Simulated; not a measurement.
# CO on InAs (111), part 2 of 2

This session takes InAs and sets out to find where and how strongly CO adsorbs.

DFT PBEsol, scalar-relativistic, plane waves, PAW.

## Step 3: Start: CO, hollow (nearest As)

The COD entry's cell or inner coordinates are ideal or old and differ from later refinements, so a difference from it is no clean test against experiment.

The input, input.yaml:

```yaml
crystal:
  lattice:
    - [4.3044884351, 0.0, 0.0]
    - [-2.1522442175, 3.7277963351, 0.0]
    - [0.0, 0.0, 28.0578502022]
  atoms:
    - { symbol: As, position: [0.0, 0.0, 0.3029455193] }
    - { symbol: In, position: [0.3333333333, 0.6666666667, 0.3342611766] }
    - { symbol: As, position: [0.3333333333, 0.6666666667, 0.4282081487] }
    - { symbol: In, position: [0.6666666667, 0.3333333333, 0.457363616] }
    - { symbol: As, position: [0.6666666667, 0.3333333333, 0.5557490709] }
    - { symbol: In, position: [0.0, 0.0, 0.5826480018] }
    - { symbol: C, position: [0.3333333333, 0.6666666667, 0.5669661161] }
    - { symbol: O, position: [0.3333333333, 0.6666666667, 0.6079528628] }
basis:
  ecutwfc: 420
kpoints:
  mp_grid: { grid: [9, 9, 1] }
hamiltonian:
  xc: pbesol
scf:
  occupations: { method: gaussian, width: 0.1 }
output:
  forces: true
  eigenvalues: true
relax:
  adjacent_minimum: "off"
  f_tol: 0.03
  max_steps: 70
  constraints: [{ sites: [0, 1, 2] }]
efield:
  axis: 3
  dipole_correction: true
  ramp_width: 0.04
```

Launch:

```
> dft run input.yaml --threads 2 --pin off --max-ram 6144MiB --backend cpu --events-out ev --progress --plain --runs-dir out
```

Standard output:

```text
Warning: RAYON_NUM_THREADS=2 ignored (pool sized by the plan → 2); use --threads N
Engine: dft, aarch64-unknown-linux-gnu
Pseudopotentials: kind: paw
Pseudopotential: As, paw, valence charge 15, recommended cutoff 420 eV (normal), As.paw
Pseudopotential: In, paw, valence charge 13, recommended cutoff 420 eV (normal), In.paw
Pseudopotential: C, paw, valence charge 4, recommended cutoff 420 eV (normal), C.paw
Pseudopotential: O, paw, valence charge 6, recommended cutoff 420 eV (normal), O.paw
Functional definition: PBEsol
  exchange = pbesol_x
  correlation = pbesol_c
Crystal: 8 atoms, lattice volume = 450.223 Å³
Basis set: ecut = 420 eV, 8763 PW (Γ), exchange–correlation on 60×60×384 points (8 copies of the dense FFT grid, shifted against one another)
Bands: 57, of which v1, the nominal top of the filled ones, is band 47 counted from 1 (46 counted from 0)
Symmetry: 6 space group operations
Space group: P3m1 (ITA 156), of the structure as read, at distance tolerance 7.7e-5 Å
k-points: 12 of 81 (time reversal used)
Non-local potential: As, projectors of the file, l = 0: 2, l = 1: 2, l = 2: 3, l = 3: 1
Non-local potential: In, projectors of the file, l = 0: 2, l = 1: 2, l = 2: 2, l = 3: 2
Non-local potential: C, projectors of the file, l = 0: 2, l = 1: 2, l = 2: 1
Non-local potential: O, projectors of the file, l = 0: 2, l = 1: 2, l = 2: 1
PAW form: soft (Blöchl's): semilocal exchange-correlation on the pseudo side does not see the compensation charge
PAW frozen core: As, regenerated for the run's functional, and the local potential with it (the file was generated under x = pbe(κ = 0.804, μ = 0.2195149727645171), c = pbe(β = 0.06672455060314922))
PAW frozen core: In, regenerated for the run's functional, and the local potential with it (the file was generated under x = pbe(κ = 0.804, μ = 0.2195149727645171), c = pbe(β = 0.06672455060314922))
PAW frozen core: C, regenerated for the run's functional, and the local potential with it (the file was generated under x = pbe(κ = 0.804, μ = 0.2195149727645171), c = pbe(β = 0.06672455060314922))
PAW frozen core: O, regenerated for the run's functional, and the local potential with it (the file was generated under x = pbe(κ = 0.804, μ = 0.2195149727645171), c = pbe(β = 0.06672455060314922))
PAW one-centre angular grid: As, 590 points (default); XC on 64 Gauss nodes
PAW one-centre angular grid: In, 590 points (default); XC on 64 Gauss nodes
PAW one-centre angular grid: C, 110 points (default); XC on 64 Gauss nodes
PAW one-centre angular grid: O, 110 points (default); XC on 64 Gauss nodes
Initial density: superposition of atomic densities (neutral atoms: chi_scale 0, normalization atom), corrected by the library's trained network
Initial wavefunctions: pseudopotential atomic-orbital guess
Functional: x = pbesol(κ = 0.804, μ = 0.12345679012345678), c = pbesol(β = 0.046)
SCF iter   1: F=—  HF=-31817.552888 eV  |F-HF|=—  |Δ(HF+E_count)|=         —  Δρ=9.03e-3  dr2=4.61e0  ethr=1.77e-3  p=0.099 e·Å  D=3.96e-2 V/Å  ΔV_dip=-1.11 eV  dr2_dipole=2.04e0  V_vac-E_F(+/−)=4.26/5.37 eV  ⟨swp⟩=7.7  Hψ=2944  notcnv=0  defer=2
efield: sawtooth ramp at fractional position 0.9354 (placed from the atoms, in the widest stretch of the axis that holds none; the zero of the levels goes with the place), width 0.0400; the density the first Hamiltonian is built on has a dipole p = 0.099 e·Å; the dipole correction subtracts the counter field D = 3.96e-2 V/Å, which shifts the + side's vacuum level by -1.11 eV against the − side's; the planar-averaged density in the ramp window peaks in size at 9.5e-7 e/Å³
preconditioner: auto → LDOS  [metal: Δε(μ)=0.020 eV  Ē_g=13.051 eV  σ=0.100 eV  W_gap=0.11  n_scr=84 (ndim 8)  ℏωp=13.8 eV  f_vac=0.595  D(μ)=0.59/eV (n_scr^D=4)  β→1.0]
SCF iter   2: F=—  HF=-31823.916332 eV  |F-HF|=—  |Δ(HF+E_count)|=    6.36e0  Δρ=4.76e-2  dr2=2.37e2  ethr=1.77e-3  p=0.590 e·Å  D=2.37e-1 V/Å  ΔV_dip=-6.65 eV  dr2_dipole=1.14e2  V_vac-E_F(+/−)=0.93/7.57 eV  ⟨swp⟩=4.7  Hψ=1496  notcnv=0  defer=34  recentre
SCF iter   3: F=—  HF=-31817.430793 eV  |F-HF|=—  |Δ(HF+E_count)|=    6.49e0  Δρ=5.49e-3  dr2=2.41e0  ethr=1.77e-3  p=0.131 e·Å  D=5.28e-2 V/Å  ΔV_dip=-1.48 eV  dr2_dipole=1.07e0  V_vac-E_F(+/−)=4.03/5.51 eV  ⟨swp⟩=3.6  Hψ=1338  notcnv=0  defer=48
SCF iter   4: F=—  HF=-31817.366105 eV  |F-HF|=—  |Δ(HF+E_count)|=   6.47e-2  Δρ=2.14e-3  dr2=3.88e-1  ethr=1.77e-3  p=0.173 e·Å  D=6.96e-2 V/Å  ΔV_dip=-1.95 eV  dr2_dipole=1.63e-1  V_vac-E_F(+/−)=3.85/5.80 eV  ⟨swp⟩=1.8  Hψ=818  notcnv=0  defer=47
SCF iter   5: F=—  HF=-31817.360669 eV  |F-HF|=—  |Δ(HF+E_count)|=   5.44e-3  Δρ=8.18e-4  dr2=6.10e-2  ethr=4.13e-4  p=0.175 e·Å  D=7.03e-2 V/Å  ΔV_dip=-1.97 eV  dr2_dipole=2.69e-2  V_vac-E_F(+/−)=3.78/5.75 eV  ⟨swp⟩=1.1  Hψ=639  notcnv=0  defer=48
SCF iter   6: F=—  HF=-31817.359279 eV  |F-HF|=—  |Δ(HF+E_count)|=   1.39e-3  Δρ=3.88e-4  dr2=3.97e-3  ethr=6.49e-5  p=0.176 e·Å  D=7.07e-2 V/Å  ΔV_dip=-1.98 eV  dr2_dipole=9.24e-4  V_vac-E_F(+/−)=3.74/5.73 eV  ⟨swp⟩=1.8  Hψ=697  notcnv=0  defer=48
SCF iter   7: F=—  HF=-31817.359011 eV  |F-HF|=—  |Δ(HF+E_count)|=   2.68e-4  Δρ=2.80e-4  dr2=6.85e-3  ethr=4.22e-6  p=0.178 e·Å  D=7.14e-2 V/Å  ΔV_dip=-2.00 eV  dr2_dipole=3.26e-3  V_vac-E_F(+/−)=3.73/5.73 eV  ⟨swp⟩=2.0  Hψ=841  notcnv=0  defer=48
SCF iter   8: F=—  HF=-31817.358905 eV  |F-HF|=—  |Δ(HF+E_count)|=   1.06e-4  Δρ=5.19e-5  dr2=5.79e-5  ethr=4.22e-6  p=0.177 e·Å  D=7.12e-2 V/Å  ΔV_dip=-2.00 eV  dr2_dipole=2.16e-5  V_vac-E_F(+/−)=3.72/5.72 eV  ⟨swp⟩=1.0  Hψ=649  notcnv=0  defer=48
SCF iter   9: F=—  HF=-31817.358906 eV  |F-HF|=—  |Δ(HF+E_count)|=   1.56e-6  Δρ=3.61e-5  dr2=8.12e-5  ethr=2.39e-8  p=0.177 e·Å  D=7.12e-2 V/Å  ΔV_dip=-2.00 eV  dr2_dipole=3.50e-5  V_vac-E_F(+/−)=3.72/5.72 eV  ⟨swp⟩=15.4  Hψ=3500  notcnv=0
SCF iter  10: F=-31817.358906 eV  HF=-31817.358906 eV  |F-HF|=1.52e-7  |Δ(HF+E_count)|=   3.16e-7  Δρ=6.40e-6  dr2=2.36e-7  ethr=2.39e-8  p=0.177 e·Å  D=7.12e-2 V/Å  ΔV_dip=-2.00 eV  dr2_dipole=8.47e-9  V_vac-E_F(+/−)=3.73/5.72 eV  ⟨swp⟩=7.8  Hψ=2332  notcnv=0
SCF 1 converged in 10 iterations: F = -31817.358906 eV  dr2 = 2.36e-7
relax step   1: F+E_penalty+E_count = -31817.35890598 eV  Δ(F+E_penalty+E_count) = +0.000e0 eV  max|allowed force component| = 6.074e0 eV/Å  Δτ_max = 0.0000 Å  (10 SCF iters, dr2 threshold 2.25e-5 eV, accepted)
[... from here on, the SCF cycles and remarks between the steps are left out ...]
relax step   2: F+E_penalty+E_count = -31817.87550682 eV  Δ(F+E_penalty+E_count) = -5.166e-1 eV  max|allowed force component| = 2.201e0 eV/Å  Δτ_max = 0.1953 Å  (6 SCF iters, dr2 threshold 1.00e-4 eV, accepted)
relax step   3: F+E_penalty+E_count = -31818.09966294 eV  Δ(F+E_penalty+E_count) = -2.242e-1 eV  max|allowed force component| = 8.052e-1 eV/Å  Δτ_max = 0.1947 Å  (6 SCF iters, dr2 threshold 1.00e-4 eV, accepted)
relax step   4: F+E_penalty+E_count = -31818.47324434 eV  Δ(F+E_penalty+E_count) = -3.736e-1 eV  max|allowed force component| = 2.724e0 eV/Å  Δτ_max = 0.1999 Å  (6 SCF iters, dr2 threshold 8.52e-5 eV, accepted)
relax step   5: F+E_penalty+E_count = -31818.91729294 eV  Δ(F+E_penalty+E_count) = -4.440e-1 eV  max|allowed force component| = 3.920e0 eV/Å  Δτ_max = 0.1998 Å  (6 SCF iters, dr2 threshold 1.00e-4 eV, accepted)
relax step   6: F+E_penalty+E_count = -31819.32711721 eV  Δ(F+E_penalty+E_count) = -4.098e-1 eV  max|allowed force component| = 3.830e0 eV/Å  Δτ_max = 0.1949 Å  (6 SCF iters, dr2 threshold 1.00e-4 eV, accepted)
relax step   7: F+E_penalty+E_count = -31819.63622347 eV  Δ(F+E_penalty+E_count) = -3.091e-1 eV  max|allowed force component| = 1.417e0 eV/Å  Δτ_max = 0.1947 Å  (6 SCF iters, dr2 threshold 1.00e-4 eV, accepted)
relax step   8: F+E_penalty+E_count = -31819.80510068 eV  Δ(F+E_penalty+E_count) = -1.689e-1 eV  max|allowed force component| = 7.121e-1 eV/Å  Δτ_max = 0.1955 Å  (5 SCF iters, dr2 threshold 1.00e-4 eV, accepted)
relax step   9: F+E_penalty+E_count = -31819.94247646 eV  Δ(F+E_penalty+E_count) = -1.374e-1 eV  max|allowed force component| = 7.759e-1 eV/Å  Δτ_max = 0.1951 Å  (5 SCF iters, dr2 threshold 6.94e-5 eV, accepted)
relax step  10: F+E_penalty+E_count = -31820.08196598 eV  Δ(F+E_penalty+E_count) = -1.395e-1 eV  max|allowed force component| = 3.713e-1 eV/Å  Δτ_max = 0.2000 Å  (5 SCF iters, dr2 threshold 1.00e-4 eV, accepted)
relax step  11: F+E_penalty+E_count = -31820.17228421 eV  Δ(F+E_penalty+E_count) = -9.032e-2 eV  max|allowed force component| = 2.071e-1 eV/Å  Δτ_max = 0.1993 Å  (6 SCF iters, dr2 threshold 3.16e-5 eV, accepted)
relax step  12: F+E_penalty+E_count = -31820.23001314 eV  Δ(F+E_penalty+E_count) = -5.773e-2 eV  max|allowed force component| = 2.388e-1 eV/Å  Δτ_max = 0.2000 Å  (7 SCF iters, dr2 threshold 9.82e-6 eV, accepted)
relax step  13: F+E_penalty+E_count = -31820.26065745 eV  Δ(F+E_penalty+E_count) = -3.064e-2 eV  max|allowed force component| = 7.024e-2 eV/Å  Δτ_max = 0.1956 Å  (6 SCF iters, dr2 threshold 1.77e-5 eV, accepted)
relax step  14: F+E_penalty+E_count = -31820.26699315 eV  Δ(F+E_penalty+E_count) = -6.336e-3 eV  max|allowed force component| = 8.098e-2 eV/Å  Δτ_max = 0.1573 Å  (9 SCF iters, accepted)
relax step  15: F+E_penalty+E_count = -31820.26709415 eV  Δ(F+E_penalty+E_count) = -1.010e-4 eV  max|allowed force component| = 5.715e-3 eV/Å  Δτ_max = 0.0142 Å  (6 SCF iters, accepted)
SCF converged after 6 iterations
Free energy (F): -31820.267094 eV
Harris-Foulkes:  -31820.267094 eV  (|F-HF|=2.57e-8)
Internal energy: -31820.248562 eV  (E = F + TS)
E sigma→0 (E₀):  -31820.257828 eV
Entropy (-TS):   -0.018532 eV (-2.317 meV/atom)
Fermi energy:    0.055948 eV
Dipole field:    D = 0.039793 V/Å  (p = 0.099008 e·Å, saw-weighted, corrected)
Work function:   Φ+ = 4.6180 eV   Φ− = 5.7345 eV
Levels:          The Fermi level and band energies are counted from a zero that moves with the ramp; work functions are not
--- Per-component energies (eV) ---
  E_band       = -1691.308334
  E_kinetic    = 1290.695010
  E_local      = -88206.940331  (includes V_loc(G=0)·N_el)
  E_nonlocal   = -822.576531
  E_hartree    = 43492.419771
  E_xc         = -990.297973
  E_vxc        = -680.892791  (∫ρ·V_xc dr)
  E_paw        = -17877.139429  (= ΣΔE_a)
  E_vpaw       = -255.200278  (= ΣTr[D̂ρ^β])
  E_aug_tail   = 0.002540  (compensation charges beyond the density's cutoff)
  E_efield     = 0.001970  (sawtooth field / dipole correction)
  E_vefield    = -1.265664  (∫n·V_field dr)
  E_ewald      = 31289.923029
  E_core_change = 3.663382  (= ΣΔE_core)
  E_smearing   = -0.018532  (= −TS)
  E_closure    = 0.000000  (closes the sum)
  Σ components = -31820.267094   (vs F -31820.267094, Δ=0.00e0)
--- Forces (eV/Å), atoms counted from 1 ---
  atom   1  As    -0.00000000    -0.00000000    -0.04782174
  atom   2  In    -0.00000000     0.00000000    -0.36414847
  atom   3  As     0.00000000    -0.00000000     0.41902993
  atom   4  In    -0.00000000     0.00000000     0.00031953
  atom   5  As    -0.00000000    -0.00000000    -0.00378175
  atom   6  In     0.00000000     0.00000000    -0.00571455
  atom   7  C      0.00000000     0.00000000    -0.00073817
  atom   8  O      0.00000000    -0.00000000     0.00288333
  max |Σ_I F_I| component: 2.81e-5 eV/Å
--- Band table (eV; the first three rows and the last of 12) ---
  k-point 0: bands = ["-35.4211", "-35.4122", "-35.4122", "-35.4010", "-35.4010", "-35.0379", "-35.0362", "-35.0362", "-35.0290", "-35.0290", "-34.4512", "-34.4512", "-34.4210", "-34.4210", "-34.4128", "-24.5346", "-14.6812", "-14.6183", "-14.6183", "-14.5290", "-14.5290", "-14.4126", "-14.3144", "-14.3144", "-14.2203", "-14.2203", "-13.8619", "-13.7375", "-13.7375", "-13.6463", "-13.6463", "-11.7238", "-11.0918", "-10.1542", "-9.6197", "-7.1879", "-7.1879", "-6.0828", "-4.5171", "-2.6863", "-1.0102", "-1.0102", "-0.8805", "-0.5074", "-0.5074", "0.3247", "0.3247", "0.4947", "0.9336", "1.4780", "2.0602", "2.0602", "2.7516", "4.1326", "4.1715", "4.1715", "4.5969"]
[... 3 lines left out ...]
--- Relaxed structure (15 steps of the walk, 15 accepted, 0 SCFs on fresh bases) ---
  F+E_penalty+E_count = -31820.26709415 eV   max|allowed force component| = 5.715e-3 eV/Å
  atoms:
    - { symbol: As, position: [-1.8503717076008884e-17, -3.2381504885438916e-17, 0.30294551929999997] }
    - { symbol: In, position: [0.3333333333333333, 0.6666666666666665, 0.33426117659999993] }
    - { symbol: As, position: [0.3333333333333333, 0.6666666666666665, 0.42820814869999996] }
    - { symbol: In, position: [0.6666666666666667, 0.33333333333333326, 0.4581322157395806] }
    - { symbol: As, position: [0.6666666666666667, 0.33333333333333326, 0.5545543345852463] }
    - { symbol: In, position: [-1.8208645041257103e-17, -3.2676576920190675e-17, 0.5837073454342391] }
    - { symbol: C, position: [0.33333333333333337, 0.6666666666666665, 0.6529878919188323] }
    - { symbol: O, position: [0.33333333333333337, 0.6666666666666665, 0.693745263376193] }
```

Run time: 4.2 min. Hardware: 2 threads of an Arm CPU, shared host; peak memory 0.78 GiB.

Step by step:

```
step  energy from step 1 (eV/cell)  largest force component (eV/Å)
   1                        0.0000                          6.0736
   2                       -0.5166                          2.2014
   3                       -0.7408                          0.8052
   4                       -1.1143                          2.7236
   5                       -1.5584                          3.9202
   6                       -1.9682                          3.8302
   7                       -2.2773                          1.4167
   8                       -2.4462                          0.7121
   9                       -2.5836                          0.7759
  10                       -2.7231                          0.3713
  11                       -2.8134                          0.2071
  12                       -2.8711                          0.2388
  13                       -2.9018                          0.0702
  14                       -2.9081                          0.0810
  15                       -2.9082                          0.0057
```

Step 1 is the start.

From the log: work function 4.62 eV (top face), 5.73 eV (bottom face); dipole along +c 0.099 e·Å per cell.

## Step 4: Adsorption of CO: the sites compared

E_ads = E(slab + CO) − E(slab) − E(free CO), negative where bound. The free CO was computed alone in a box, spin-polarised where it has unpaired electrons: -805.423 eV. Places are fractions of a and b; there is one adsorbate per 16.0 Å². Heights count from the highest slab atom, and bonded means within 1.25 times the sum of covalent radii.

```tsv
start	ends at	E_ads (eV)	height (Å)	shortest contact (Å)	Δφ, top (eV)	Δ dipole (e·Å)	in one piece
top (In) at (0.00, 0.00)	(0.00, 0.00), 1 bonded	-0.17	2.33	C–In 2.33	+0.22	-0.003	yes
hollow (nearest As) at (0.33, 0.67)	(0.33, 0.67), 0 bonded	-0.23	1.94	C–In 3.15	+1.32	-0.107	yes
```

## Step 5: Results

What follows sums up all 2 parts.

| quantity | value |
| --- | --- |
| CO: lowest end | E_ads -0.23 eV, from the hollow (nearest As) start, 0 bonded, 1.94 Å high |

In words: The strongest binding of CO is 0.23 eV, as in physisorption or a weak bond; the ends span 0.06 eV. It raises the work function by 1.32 eV, as a dipole layer with its negative end outwards does. A start on a symmetric site keeps its symmetry, so an end may be a saddle point and not a minimum.
